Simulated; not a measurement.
# KPtO3: the cost of one run

Program: an electronic-structure code. These are calculated values, not measurements.

1 further run of the same task is left out (set aside as unsound or not needed).

## (1) The system as given

It takes space group Pm-3m (No. 221, cubic). Conventional cell: a = 4.046 Å, b = 4.046 Å, c = 4.046 Å, α = 90.00°, β = 90.00°, γ = 90.00°. Around K (site symmetry m-3m) lie 12 O at 2.86 Å. Pt (site symmetry m-3m) has 6 O at 2.02 Å as nearest neighbours. Around O (site symmetry 4/mmm) lie 2 Pt at 2.02 Å and 4 K at 2.86 Å.

Structure file:

```
CELL_PARAMETERS angstrom
4.04641 0.00000 0.00000
0.00000 4.04641 0.00000
0.00000 0.00000 4.04641
ATOMIC_POSITIONS crystal
K 0.50000 0.50000 0.50000
Pt 0.00000 0.00000 0.00000
O 0.00000 0.50000 0.00000
O 0.50000 0.00000 0.00000
O 0.00000 0.00000 0.50000
```

The structure comes from the Materials Project (structure only).

## (2) Another functional, on a distorted cell: PBEsol

What differs from the listed cell: strain xx, yy, zz, yz, xz, xy = +2.9, +2.9, +2.9, +0.0, +0.0, +0.0 %.

The input, input.yaml:

```yaml
crystal:
  lattice:
    - [4.1649303782, 0.0, 0.0]
    - [0.0, 4.1649303782, 0.0]
    - [0.0, 0.0, 4.1649303782]
  atoms:
    - { symbol: K, position: [0.5, 0.5, 0.5] }
    - { symbol: Pt, position: [0.0, 0.0, 0.0], spin: 0.65 }
    - { symbol: O, position: [0.0, 0.5, 0.0], spin: 0.33 }
    - { symbol: O, position: [0.5, 0.0, 0.0], spin: 0.33 }
    - { symbol: O, position: [0.0, 0.0, 0.5], spin: 0.33 }
basis:
  ecutwfc: 420
kpoints:
  mp_grid: { grid: [10, 10, 10] }
hamiltonian:
  xc: pbesol
scf:
  occupations: { method: gaussian, width: 0.1 }
output:
  forces: true
  stress: true
  eigenvalues: true
  populations: true
magnetization:
  spin_polarized: true
```

Started as:

```console
dft run input.yaml --threads 1 --pin off --max-ram 2560MiB --backend cpu --events-out ev --progress --plain --runs-dir out
```

**Question.** How long does this run take on 1 thread of an x86-64 CPU, shared host, and how much memory does it need?

About 18 s, with a peak of 0.56 GiB.
